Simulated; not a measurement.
**ZnS: stress in a strained cell**

ZnS is deformed so: equal xx and yy strain of +3 %. What stress and forces result, by LAPW, PAW and all-electron datasets made for the crystal?

Method: DFT PBEsol, scalar-relativistic.

## 1. The system as given

It takes space group P6_3mc (No. 186, hexagonal). Conventional cell: a = 3.811 Å, b = 3.811 Å, c = 6.234 Å, α = 90.00°, β = 90.00°, γ = 120.00°. Zn (site symmetry 3m) has 4 S at 2.31 to 2.40 Å as nearest neighbours. Around S (site symmetry 3m) lie 4 Zn at 2.31 to 2.40 Å.

Coordinates:

```cif
data_structure
_symmetry_space_group_name_H-M 'P 1'
_symmetry_Int_Tables_number 1
_cell_length_a 3.8110
_cell_length_b 3.8110
_cell_length_c 6.2340
_cell_angle_alpha 90.000
_cell_angle_beta 90.000
_cell_angle_gamma 120.000
_cell_volume 78.41
loop_
_atom_site_label
_atom_site_type_symbol
_atom_site_fract_x
_atom_site_fract_y
_atom_site_fract_z
_atom_site_occupancy
Zn1 Zn 0.33333 0.66667 0.00000 1
Zn2 Zn 0.66667 0.33333 0.50000 1
S1 S 0.33333 0.66667 0.38500 1
S2 S 0.66667 0.33333 0.88500 1
```

Atoms are numbered in the order of the input: Zn1, Zn2, S3, S4.

## 2. The deformed structure

Space group P6_3mc before, P6_3mc after.

## 3. All-electron LAPW

Input file input.yaml:

```yaml
crystal:
  lattice:
    - [3.925328745, 0.0, 0.0]
    - [-1.9626643725, 3.3994344114, 0.0]
    - [0.0, 0.0, 6.234]
  atoms:
    - { symbol: Zn, position: [0.3333333333, 0.6666666667, 0.0] }
    - { symbol: Zn, position: [0.6666666667, 0.3333333333, 0.5] }
    - { symbol: S, position: [0.3333333333, 0.6666666667, 0.385] }
    - { symbol: S, position: [0.6666666667, 0.3333333333, 0.885] }
kpoints:
  mp_grid: { grid: [8, 8, 5] }
  band_path:
    path:
      - [0.0, 0.0, 0.0]
      - [0.5, 0.0, 0.0]
      - [0.3333333333, 0.3333333333, 0.0]
      - [0.0, 0.0, 0.0]
      - [0.0, 0.0, 0.5]
      - [0.5, 0.0, 0.5]
      - [0.3333333333, 0.3333333333, 0.5]
      - [0.0, 0.0, 0.5]
      - [0.5, 0.0, 0.5]
    npoints: 5
scf:
  occupations: { method: fermi_dirac, width: 0.03 }
hamiltonian:
  xc: pbesol
  pseudopotentials: { kind: all_electron, lapw: { basis_error: 0.001 } }
output:
  forces: true
  stress: true
  eigenvalues: true
```

Run with:

```bash
$ dft run input.yaml --threads 1 --pin off --max-ram 6144MiB --backend cpu --events-out ev --progress --plain --runs-dir out
```

The log of the run:

```text
LAPW: plane waves up to 8.418 Å⁻¹, error target 1.0e-3 eV per atom; small_component_spin mean_spin; S in spheres of 1.054 Å, 14 of its electrons in bands, Dirac shells []; Zn in spheres of 1.323 Å, 20 of its electrons in bands, Dirac shells []
Engine: dft
Pseudopotentials: kind: all_electron
Pseudopotential: Zn, LAPW, valence charge 20, Koelling and Harmon's equation, gaussian nucleus
Pseudopotential: S, LAPW, valence charge 14, Koelling and Harmon's equation, gaussian nucleus
Functional definition: PBEsol
  exchange = pbesol_x
  correlation = pbesol_c
Crystal: 4 atoms, lattice volume = 83.186 Å³
Basis set: ecut = 270.0125537507058 eV, 833 PW (Γ), exchange–correlation at level 2
Bands: 41, of which v1, the nominal top of the filled ones, is band 34 counted from 1 (33 counted from 0)
Symmetry: 12 space group operations
Space group: P63mc (ITA 186), of the structure as read, at distance tolerance 4.4e-5 Å
k-points: 30 of 320 (time reversal used)
Non-local potential: Zn, projectors of the file, none
Non-local potential: S, projectors of the file, none
Initial density: superposition of atomic densities (chi_scale 0.1, normalization cell, long waves kept (reshape's long-wave potential 0.00 eV rms))
Initial wavefunctions: plane waves of lowest kinetic energy (no species holds an atomic orbital)
Functional: x = pbesol(κ = 0.804, μ = 0.12345679012345678), c = pbesol(β = 0.046)
iter 1 solved again at ethr=2.79e-3 eV; its pass at ethr=1.00e-1 eV (dr2=1.90e0 eV) is discarded
SCF iter   1: F=—  HF=-119364.836512 eV  |F-HF|=—  |Δ(HF+E_count)|=         —  Δρ=3.71e-2  dr2=1.90e0  ethr=2.79e-3  ⟨swp⟩=2.0  Hψ=8305  notcnv=0
preconditioner: auto → Resta (q_TF=auto, 2.638 Å⁻¹)  ε∞=6.0  [insulator: Δε(μ)=2.160 eV  Ē_g=10.916 eV  σ=0.030 eV  W_gap=1.00  n_scr=22 (ndim 8)  ℏωp=24.4 eV  f_vac=0.125  D(μ)=0.00/eV (n_scr^D=0)  ε∞_Penn≈6.0]
SCF iter   2: F=—  HF=-119364.174514 eV  |F-HF|=—  |Δ(HF+E_count)|=   6.62e-1  Δρ=1.65e-2  dr2=3.23e-1  ethr=2.79e-3  ⟨swp⟩=2.8  Hψ=3678  notcnv=0
SCF iter   3: F=—  HF=-119364.073372 eV  |F-HF|=—  |Δ(HF+E_count)|=   1.01e-1  Δρ=1.15e-2  dr2=1.64e-1  ethr=4.75e-4  ⟨swp⟩=2.0  Hψ=3628  notcnv=0
SCF iter   4: F=—  HF=-119364.000549 eV  |F-HF|=—  |Δ(HF+E_count)|=   7.28e-2  Δρ=5.02e-3  dr2=2.55e-2  ethr=2.42e-4  ⟨swp⟩=2.2  Hψ=3636  notcnv=0
iter 5 solved again at ethr=1.51e-6 eV; its pass at ethr=3.75e-5 eV (dr2=1.02e-3 eV) is discarded
SCF iter   5: F=—  HF=-119364.002846 eV  |F-HF|=—  |Δ(HF+E_count)|=         —  Δρ=9.87e-4  dr2=1.02e-3  ethr=1.51e-6  ⟨swp⟩=2.0  Hψ=6149  notcnv=0
the basis was enlarged: its passes take 3.6 MiB over the memory plan, 1 of 1 planned eigensolver slots
SCF iter   6: F=—  HF=-119364.003815 eV  |F-HF|=—  |Δ(HF+E_count)|=   9.68e-4  Δρ=3.48e-4  dr2=1.54e-4  ethr=1.50e-6  ⟨swp⟩=3.0  Hψ=3503  notcnv=0
SCF iter   7: F=—  HF=-119364.004093 eV  |F-HF|=—  |Δ(HF+E_count)|=   2.79e-4  Δρ=8.82e-5  dr2=1.24e-5  ethr=2.26e-7  ⟨swp⟩=3.0  Hψ=3698  notcnv=0
SCF iter   8: F=—  HF=-119364.004120 eV  |F-HF|=—  |Δ(HF+E_count)|=   2.71e-5  Δρ=2.43e-5  dr2=8.07e-7  ethr=1.83e-8  ⟨swp⟩=3.0  Hψ=3770  notcnv=0
SCF iter   9: F=-119364.004121 eV  HF=-119364.004121 eV  |F-HF|=4.59e-8  |Δ(HF+E_count)|=   3.95e-7  Δρ=4.56e-6  dr2=2.32e-8  ethr=1.19e-9  ⟨swp⟩=3.0  Hψ=3643  notcnv=0
SCF 1 converged in 9 iterations: F = -119364.004121 eV  dr2 = 2.32e-8
NSCF: frozen V_eff on 41 k-points
SCF converged after 9 iterations
Free energy (F): -119364.004121 eV
Harris-Foulkes:  -119364.004121 eV  (|F-HF|=4.59e-8)
Internal energy: -119364.004121 eV  (E = F + TS)
E sigma→0 (E₀):  -119364.004121 eV
Fermi energy:    7.431272 eV
--- Per-component energies (eV) ---
  E_band       = -3803.659217
  E_kinetic    = 121232.678991
  E_xc         = -5182.775997
  E_electrostatic = -235413.907115  (all electrons and nuclei)
  E_smearing   = -0.000000  (= −TS)
  E_closure    = 0.000000  (closes the sum)
  E_atoms      = -119348.991226  (free atoms, spherical and without spin; not in F)
  Σ components = -119364.004121   (vs F -119364.004121, Δ=0.00e0)
  Basis errors (estimates in eV, not in F): energy 4.5e-4 per atom: plane waves 4.1e-4 (2.5e-4 summed), levels above the bands 3.6e-93, relativity 1.0e-8, radial functions 3.8e-5, core shells 2.4e-11; eigenvalues (radial functions only) 2.3e-6; not estimated: angular momenta, meshes, grids; target (lapw.basis_error) 1.0e-3; muffin-tin radii S 1.054 Å, Zn 1.323 Å
--- Forces (eV/Å), atoms counted from 1 ---
  atom   1  Zn    -0.00000000     0.00000000     0.14968732
  atom   2  Zn    -0.00000000    -0.00000000     0.14968732
  atom   3  S     -0.00000000     0.00000000    -0.14968737
  atom   4  S     -0.00000000    -0.00000000    -0.14968737
  max |Σ_I F_I| component: 8.90e-8 eV/Å
--- Stress (GPa, compression-positive) ---
       -5.788457       0.000000       0.000000
        0.000000      -5.788457       0.000000
        0.000000       0.000000      -3.860626
  P = ⅓ Tr σ = -5.1458 GPa (-51.458 kbar)
--- Band table (eV; the first three rows and the last of 30) ---
  k-point 0: bands = ["-197.7229", "-197.7229", "-142.7818", "-142.7818", "-142.7818", "-142.7818", "-142.7724", "-142.7723", "-117.9599", "-117.9599", "-72.2928", "-72.2926", "-72.2902", "-72.2902", "-72.2902", "-72.2902", "-6.3288", "-5.4272", "0.3036", "0.3036", "0.3439", "0.3666", "0.3666", "0.7004", "0.7004", "0.7764", "0.7764", "0.9540", "1.5852", "5.5695", "5.5695", "6.4283", "6.4283", "6.5320", "8.3266", "9.0476", "12.5699", "12.5699", "13.2879", "13.9156", "13.9156"]
  k-point 1: bands = ["-197.7229", "-197.7229", "-142.7818", "-142.7818", "-142.7818", "-142.7818", "-142.7723", "-142.7723", "-117.9599", "-117.9599", "-72.2928", "-72.2927", "-72.2902", "-72.2902", "-72.2902", "-72.2902", "-6.2540", "-5.5272", "0.3069", "0.3069", "0.3390", "0.3578", "0.3578", "0.6633", "0.7099", "0.7099", "0.7714", "0.7714", "2.1829", "5.6457", "5.6457", "5.7580", "6.3398", "6.3398", "8.9983", "9.1657", "12.6194", "12.6194", "12.9145", "13.6763", "13.6763"]
  k-point 2: bands = ["-197.7229", "-197.7229", "-142.7818", "-142.7818", "-142.7818", "-142.7818", "-142.7723", "-142.7723", "-117.9599", "-117.9599", "-72.2927", "-72.2927", "-72.2902", "-72.2902", "-72.2902", "-72.2902", "-6.0487", "-5.7726", "0.3182", "0.3182", "0.3376", "0.3376", "0.3464", "0.4279", "0.7324", "0.7324", "0.7559", "0.7559", "3.2538", "4.4984", "5.8504", "5.8504", "6.1151", "6.1151", "9.4684", "9.6203", "12.7831", "12.8200", "12.8200", "13.2082", "13.2082"]
  k-point 29: bands = ["-197.7229", "-197.7229", "-142.7818", "-142.7818", "-142.7818", "-142.7818", "-142.7723", "-142.7723", "-117.9599", "-117.9599", "-72.2927", "-72.2927", "-72.2902", "-72.2902", "-72.2902", "-72.2902", "-5.2939", "-5.2519", "0.4128", "0.4456", "0.4567", "0.5223", "0.6136", "0.6171", "0.7165", "0.7203", "0.9789", "1.0128", "1.8891", "2.0062", "3.5263", "4.0096", "5.1752", "5.3987", "10.8401", "11.1476", "12.4540", "12.6404", "13.2518", "13.8890", "15.5079"]
```

It took 36 s on 1 thread of Intel Xeon Platinum 8488C (Sapphire Rapids), shared host; peak memory 0.42 GiB.

Result: pressure -5.15 GPa; gap 1.79 eV, direct at Γ; largest force 0.150 eV/Å.

## 4. PAW on the default files

Input file input.yaml:

```yaml
crystal:
  lattice:
    - [3.925328745, 0.0, 0.0]
    - [-1.9626643725, 3.3994344114, 0.0]
    - [0.0, 0.0, 6.234]
  atoms:
    - { symbol: Zn, position: [0.3333333333, 0.6666666667, 0.0] }
    - { symbol: Zn, position: [0.6666666667, 0.3333333333, 0.5] }
    - { symbol: S, position: [0.3333333333, 0.6666666667, 0.385] }
    - { symbol: S, position: [0.6666666667, 0.3333333333, 0.885] }
kpoints:
  mp_grid: { grid: [8, 8, 5] }
scf:
  occupations: { method: fermi_dirac, width: 0.03 }
hamiltonian:
  xc: pbesol
  pseudopotentials: { kind: paw }
output:
  forces: true
  stress: true
  eigenvalues: true
  efg: { contact_densities: true }
  write_density: true
  write_potential: true
  elf: true
  volumetric_format: npy
```

Run with:

```bash
$ dft run input.yaml --threads 1 --pin off --max-ram 6144MiB --backend cpu --events-out ev --progress --plain --runs-dir out
```

The log of the run:

```text
Engine: dft
Pseudopotentials: kind: paw
Pseudopotential: Zn, paw, valence charge 12, recommended cutoff 420 eV (normal)
Pseudopotential: S, paw, valence charge 6, recommended cutoff 420 eV (normal)
Functional definition: PBEsol
  exchange = pbesol_x
  correlation = pbesol_c
Crystal: 4 atoms, lattice volume = 83.186 Å³
Basis set: ecut = 420 eV, 1665 PW (Γ), exchange–correlation on 54×54×90 points (8 copies of the dense FFT grid, shifted against one another)
Bands: 22, of which v1, the nominal top of the filled ones, is band 18 counted from 1 (17 counted from 0)
Symmetry: 12 space group operations
Space group: P63mc (ITA 186), of the structure as read, at distance tolerance 4.4e-5 Å
k-points: 30 of 320 (time reversal used)
Non-local potential: Zn, projectors of the file, l = 0: 2, l = 1: 2, l = 2: 3, l = 3: 1
Non-local potential: S, projectors of the file, l = 0: 2, l = 1: 2, l = 2: 2
PAW form: soft (Blöchl's): semilocal exchange-correlation on the pseudo side does not see the compensation charge
PAW frozen core: Zn, regenerated for the run's functional, and the local potential with it (the file was generated under x = pbe(κ = 0.804, μ = 0.2195149727645171), c = pbe(β = 0.06672455060314922))
PAW frozen core: S, regenerated for the run's functional, and the local potential with it (the file was generated under x = pbe(κ = 0.804, μ = 0.2195149727645171), c = pbe(β = 0.06672455060314922))
PAW one-centre angular grid: Zn, 590 points (default); XC on 64 Gauss nodes
PAW one-centre angular grid: S, 110 points (default); XC on 64 Gauss nodes
Initial density: superposition of atomic densities (neutral atoms: chi_scale 0, normalization atom), corrected by the library's trained network
Initial wavefunctions: pseudopotential atomic-orbital guess
Functional: x = pbesol(κ = 0.804, μ = 0.12345679012345678), c = pbesol(β = 0.046)
SCF iter   1: F=—  HF=-8334.748827 eV  |F-HF|=—  |Δ(HF+E_count)|=         —  Δρ=5.12e-3  dr2=2.71e-2  ethr=1.77e-3  ⟨swp⟩=5.7  Hψ=3075  notcnv=0
preconditioner: auto → Resta (q_TF=auto, 2.373 Å⁻¹)  ε∞=6.6  [insulator: Δε(μ)=1.739 eV  Ē_g=10.291 eV  σ=0.030 eV  W_gap=1.00  n_scr=22 (ndim 8)  ℏωp=24.4 eV  f_vac=0.051  D(μ)=0.00/eV (n_scr^D=0)  ε∞_Penn≈6.6]
SCF iter   2: F=—  HF=-8334.742410 eV  |F-HF|=—  |Δ(HF+E_count)|=   6.42e-3  Δρ=1.91e-3  dr2=5.41e-3  ethr=7.53e-5  ⟨swp⟩=2.9  Hψ=1544  notcnv=0
SCF iter   3: F=—  HF=-8334.741468 eV  |F-HF|=—  |Δ(HF+E_count)|=   9.43e-4  Δρ=1.38e-3  dr2=1.10e-3  ethr=1.50e-5  ⟨swp⟩=2.0  Hψ=1265  notcnv=0
SCF iter   4: F=—  HF=-8334.741060 eV  |F-HF|=—  |Δ(HF+E_count)|=   4.07e-4  Δρ=3.86e-4  dr2=1.38e-4  ethr=3.05e-6  ⟨swp⟩=2.0  Hψ=1004  notcnv=0
SCF iter   5: F=—  HF=-8334.741143 eV  |F-HF|=—  |Δ(HF+E_count)|=   8.24e-5  Δρ=8.70e-5  dr2=1.01e-5  ethr=3.84e-7  ⟨swp⟩=3.0  Hψ=1286  notcnv=0
SCF iter   6: F=—  HF=-8334.741149 eV  |F-HF|=—  |Δ(HF+E_count)|=   5.84e-6  Δρ=3.74e-5  dr2=1.20e-6  ethr=2.79e-8  ⟨swp⟩=2.0  Hψ=1200  notcnv=0
SCF iter   7: F=-8334.741151 eV  HF=-8334.741151 eV  |F-HF|=9.88e-8  |Δ(HF+E_count)|=   2.02e-6  Δρ=7.74e-6  dr2=6.13e-8  ethr=2.78e-10  ⟨swp⟩=6.6  Hψ=4841  notcnv=0
SCF 1 converged in 7 iterations: F = -8334.741151 eV  dr2 = 6.13e-8
SCF converged after 7 iterations
Free energy (F): -8334.741151 eV
Harris-Foulkes:  -8334.741151 eV  (|F-HF|=9.88e-8)
Internal energy: -8334.741151 eV  (E = F + TS)
E sigma→0 (E₀):  -8334.741151 eV
Fermi energy:    5.979931 eV
--- Per-component energies (eV) ---
  E_band       = -12.309842
  E_kinetic    = 473.268127
  E_local      = -4159.445122  (includes V_loc(G=0)·N_el)
  E_nonlocal   = 1289.253455
  E_hartree    = 1733.786993
  E_xc         = -461.807805
  E_vxc        = -277.471315  (∫ρ·V_xc dr)
  E_paw        = -4752.039577  (= ΣΔE_a)
  E_vpaw       = -805.497711  (= ΣTr[D̂ρ^β])
  E_aug_tail   = -0.000719  (compensation charges beyond the density's cutoff)
  E_ewald      = -2459.475112
  E_core_change = 1.718608  (= ΣΔE_core)
  E_smearing   = -0.000000  (= −TS)
  E_closure    = -0.000000  (closes the sum)
  Σ components = -8334.741151   (vs F -8334.741151, Δ=0.00e0)
--- Forces (eV/Å), atoms counted from 1 ---
  atom   1  Zn    -0.00000000    -0.00000000     0.14969755
  atom   2  Zn     0.00000000     0.00000000     0.14969755
  atom   3  S      0.00000000    -0.00000000    -0.14967865
  atom   4  S     -0.00000000     0.00000000    -0.14967865
  max |Σ_I F_I| component: 3.78e-5 eV/Å
--- Stress (GPa, compression-positive) ---
       -5.799796       0.000000       0.000000
        0.000000      -5.799796       0.000000
        0.000000       0.000000      -3.869962
  P = ⅓ Tr σ = -5.1565 GPa (-51.565 kbar)
--- PAW observables at the nuclei: V_zz in 10²¹ V/m², potentials from the cell's mean, atoms counted from 1 ---
  atom   1  Zn V_zz =    +0.563381   η = 0.0000   by run symmetry: allowed
            electrostatic potential = -3940.781210 V   contact ρ = 166266.080020 e/Å³
  atom   2  Zn V_zz =    +0.563381   η = 0.0000   by run symmetry: allowed
            electrostatic potential = -3940.781210 V   contact ρ = 166266.080020 e/Å³
  atom   3  S  V_zz =    -1.109317   η = 0.0000   by run symmetry: allowed
            electrostatic potential = -1632.090550 V   contact ρ = 19698.795520 e/Å³
  atom   4  S  V_zz =    -1.109317   η = 0.0000   by run symmetry: allowed
            electrostatic potential = -1632.090550 V   contact ρ = 19698.795520 e/Å³
--- Band table (eV; the first three rows and the last of 30) ---
  k-point 0: bands = ["-7.7809", "-6.8786", "-1.1464", "-1.1464", "-1.1062", "-1.0834", "-1.0834", "-0.7491", "-0.7491", "-0.6731", "-0.6731", "-0.4962", "0.1329", "4.1189", "4.1189", "4.9787", "4.9787", "5.0822", "6.8738", "7.5949", "11.1178", "11.1178"]
  k-point 1: bands = ["-7.7061", "-6.9787", "-1.1431", "-1.1431", "-1.1111", "-1.0922", "-1.0922", "-0.7872", "-0.7397", "-0.7397", "-0.6781", "-0.6781", "0.7313", "4.1952", "4.1952", "4.3077", "4.8900", "4.8900", "7.5457", "7.7130", "11.1674", "11.1674"]
  k-point 2: bands = ["-7.5007", "-7.2244", "-1.1318", "-1.1318", "-1.1124", "-1.1124", "-1.1038", "-1.0225", "-0.7172", "-0.7172", "-0.6936", "-0.6936", "1.8027", "3.0477", "4.4001", "4.4001", "4.6651", "4.6651", "8.0155", "8.1675", "11.3305", "11.3680"]
  k-point 29: bands = ["-6.7454", "-6.7033", "-1.0372", "-1.0043", "-0.9933", "-0.9277", "-0.8363", "-0.8328", "-0.7331", "-0.7293", "-0.4711", "-0.4373", "0.4373", "0.5544", "2.0745", "2.5581", "3.7241", "3.9477", "9.3881", "9.6955", "11.0027", "11.1884"]
```

Run time: 5.8 s. Hardware: 1 thread of Intel Xeon Platinum 8488C (Sapphire Rapids), shared host; peak memory 0.41 GiB.

Read from it: pressure -5.16 GPa; gap on the k mesh 1.79 eV; largest force 0.150 eV/Å; Vzz Zn1 0.56 (η = 0.00), S3 -1.11 (η = 0.00) (10²¹ V/m²).

Density in a lattice plane of the grid's cell (edges 3.93 and 6.23 Å, at 0.333 of the third edge), which holds Zn and S.

Ten even steps from ' ' (0.03 e/Å³) to '@' (36.42 e/Å³):
```
                                
                                
                                
                                
                                
                                
                                
                                
                  ..----..      
                  ::%%@@--      
                  ..----..      
                                
                                
                                
                                
                                
                                
                                
                                
                                
```
Columns run along the first of these edges and rows up along the second, over one cell in 16 and 20 even steps from the bottom left corner. Atoms in the plane (fractional): Zn at (0.67, 0.50), S at (0.67, 0.89).

ELF in the same plane.

Values, 12 rows by 8 columns:
```
0.53 0.16 0.21 0.70 0.84 0.19 0.41 0.85
0.52 0.13 0.19 0.67 0.81 0.39 0.54 0.81
0.28 0.05 0.07 0.45 0.79 0.89 0.87 0.71
0.09 0.03 0.04 0.15 0.28 0.30 0.30 0.25
0.16 0.19 0.18 0.16 0.17 0.06 0.08 0.17
0.31 0.56 0.52 0.23 0.10 0.00 0.00 0.16
0.53 0.70 0.68 0.37 0.17 0.06 0.09 0.18
0.52 0.65 0.63 0.42 0.17 0.17 0.16 0.21
0.28 0.45 0.42 0.21 0.07 0.06 0.06 0.10
0.09 0.16 0.15 0.07 0.05 0.07 0.06 0.05
0.16 0.14 0.14 0.21 0.46 0.60 0.57 0.36
0.31 0.16 0.17 0.50 0.83 0.81 0.83 0.78
```
Columns run along the first of these edges and rows up along the second, over one cell in 8 and 12 even steps from the bottom left corner. Atoms in the plane (fractional): Zn at (0.67, 0.50), S at (0.67, 0.89).

Both are smooth fields of the valence electrons: close to the nuclei they are not physical.

Maxima of ELF outside the ion cores: 0.89 on the S–Zn line, 0.8 Å from S.

[end of part 1 of 2]
